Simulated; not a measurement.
# C₁₂H₈: geometry

Aim: geometry, for C₁₂H₈, with the cost of each level.

Method: the levels named in each step.

### Step 1. The system as given

Bond lengths (14 of 22 bonds, heavy atoms first): C1–C2 1.352 Å, C2–C3 1.457 Å, C3–C4 1.372 Å, C4–C5 1.411 Å, C5–C6 1.374 Å, C6–C7 1.415 Å, C7–C8 1.415 Å, C8–C9 1.374 Å, C9–C10 1.411 Å, C1–C11 1.457 Å, C10–C11 1.372 Å, C3–C12 1.412 Å, C7–C12 1.390 Å, C11–C12 1.412 Å. Angles (14 of 36 angles, heavy atoms first): C1–C2–C3 109.3°, C2–C1–C11 109.3°, C2–C3–C4 136.4°, C2–C3–C12 105.7°, C4–C3–C12 117.9°, C3–C4–C5 118.5°, C4–C5–C6 123.1°, C5–C6–C7 120.0°, C6–C7–C8 128.8°, C6–C7–C12 115.6°, C8–C7–C12 115.6°, C7–C8–C9 120.0°, C8–C9–C10 123.1°, C9–C10–C11 118.5°.

As a file:

```xyz
20

C    -0.9650    2.2109   -0.0372
C     0.3763    2.3827   -0.0417
C     1.0283    1.0800   -0.0188
C     2.3187    0.6141   -0.0098
C     2.5296   -0.7803    0.0180
C     1.5035   -1.6935    0.0331
C     0.1600   -1.2487    0.0222
C    -1.0279   -2.0179    0.0306
C    -2.2511   -1.3929    0.0193
C    -2.3986    0.0098   -0.0009
C    -1.2674    0.7859   -0.0133
C    -0.0167    0.1300   -0.0029
H    -1.7081    2.9878   -0.0487
H     0.8995    3.3218   -0.0596
H     3.1696    1.2804   -0.0224
H     3.5496   -1.1387    0.0282
H     1.7176   -2.7526    0.0548
H    -0.9680   -3.0970    0.0457
H    -3.1477   -1.9970    0.0256
H    -3.3900    0.4400   -0.0071
```

### Step 2. A rough first relaxation, PBE-D4/def2-SVP

input.yaml

```yaml
crystal:
  periodic: [false, false, false]
  atoms:
    - { symbol: C, position_ang: [-0.96498, 2.21093, -0.03716] }
    - { symbol: C, position_ang: [0.3763, 2.38274, -0.04173] }
    - { symbol: C, position_ang: [1.02834, 1.07996, -0.01876] }
    - { symbol: C, position_ang: [2.31869, 0.61414, -0.00984] }
    - { symbol: C, position_ang: [2.52964, -0.78026, 0.01803] }
    - { symbol: C, position_ang: [1.50352, -1.69346, 0.03313] }
    - { symbol: C, position_ang: [0.15997, -1.2487, 0.02216] }
    - { symbol: C, position_ang: [-1.0279, -2.01791, 0.03061] }
    - { symbol: C, position_ang: [-2.25115, -1.3929, 0.01929] }
    - { symbol: C, position_ang: [-2.39865, 0.00976, -0.00087] }
    - { symbol: C, position_ang: [-1.26744, 0.78585, -0.01328] }
    - { symbol: C, position_ang: [-0.01667, 0.13, -0.00286] }
    - { symbol: H, position_ang: [-1.70813, 2.98784, -0.04872] }
    - { symbol: H, position_ang: [0.89953, 3.32183, -0.05964] }
    - { symbol: H, position_ang: [3.16956, 1.28036, -0.0224] }
    - { symbol: H, position_ang: [3.54958, -1.13874, 0.02823] }
    - { symbol: H, position_ang: [1.71765, -2.75263, 0.05475] }
    - { symbol: H, position_ang: [-0.96802, -3.09695, 0.04571] }
    - { symbol: H, position_ang: [-3.14773, -1.99705, 0.02562] }
    - { symbol: H, position_ang: [-3.39003, 0.44, -0.00714] }
basis:
  gaussian: { orbitals: def2-SVP }
hamiltonian:
  xc: pbe
  dispersion: d4
relax:
  f_tol: 0.03
  max_steps: 200
```

Run with:

```bash
> dft run input.yaml --threads 8 --pin off --max-ram 22528MiB --backend cpu --events-out ev --progress --plain --runs-dir out
```

The runs that follow: Relaxation, PBE0-D4/def2-TZVP.

Q: Predict the outcome of this session. Wanted: C1–C2 at PBE0-D4/def2-TZVP; C1–C11 at PBE0-D4/def2-TZVP; C2–C3 at PBE0-D4/def2-TZVP.

The runs gave:

```
                   quantity    value
 C1–C2 at PBE0-D4/def2-TZVP  1.356 Å
C1–C11 at PBE0-D4/def2-TZVP  1.464 Å
 C2–C3 at PBE0-D4/def2-TZVP  1.464 Å
```

**Reading.** The geometry at PBE0-D4/def2-TZVP gives a rotational constant B of 1235.4 MHz for the commonest isotopes; measured is 1220.63 MHz (quoted in “Discovery of two cyano derivatives of acenaphthylene (C12H8) in TMC-1 with the QUIJOTE line survey”, 2024, arxiv:2409.19311), a miss of +1.2 %. Ground-state constants hold zero-point motion.

**Sources of the measured values.**

“Discovery of two cyano derivatives of acenaphthylene (C12H8) in TMC-1 with the QUIJOTE line survey”, 2024, arxiv:2409.19311 quotes, for the gas of C12H8: rotational constant 1220.63 ± 0.00029 MHz.

Time and hardware: of two timed runs behind this (inputs of 20 atoms), the shorter took 18 s of wall time and the longer 71 s, on 8 threads of Intel Xeon at 2.7 GHz. Of these: PBE0-D4/def2-TZVP relaxation, 71 s. The hosts were shared, and the program was a development build.
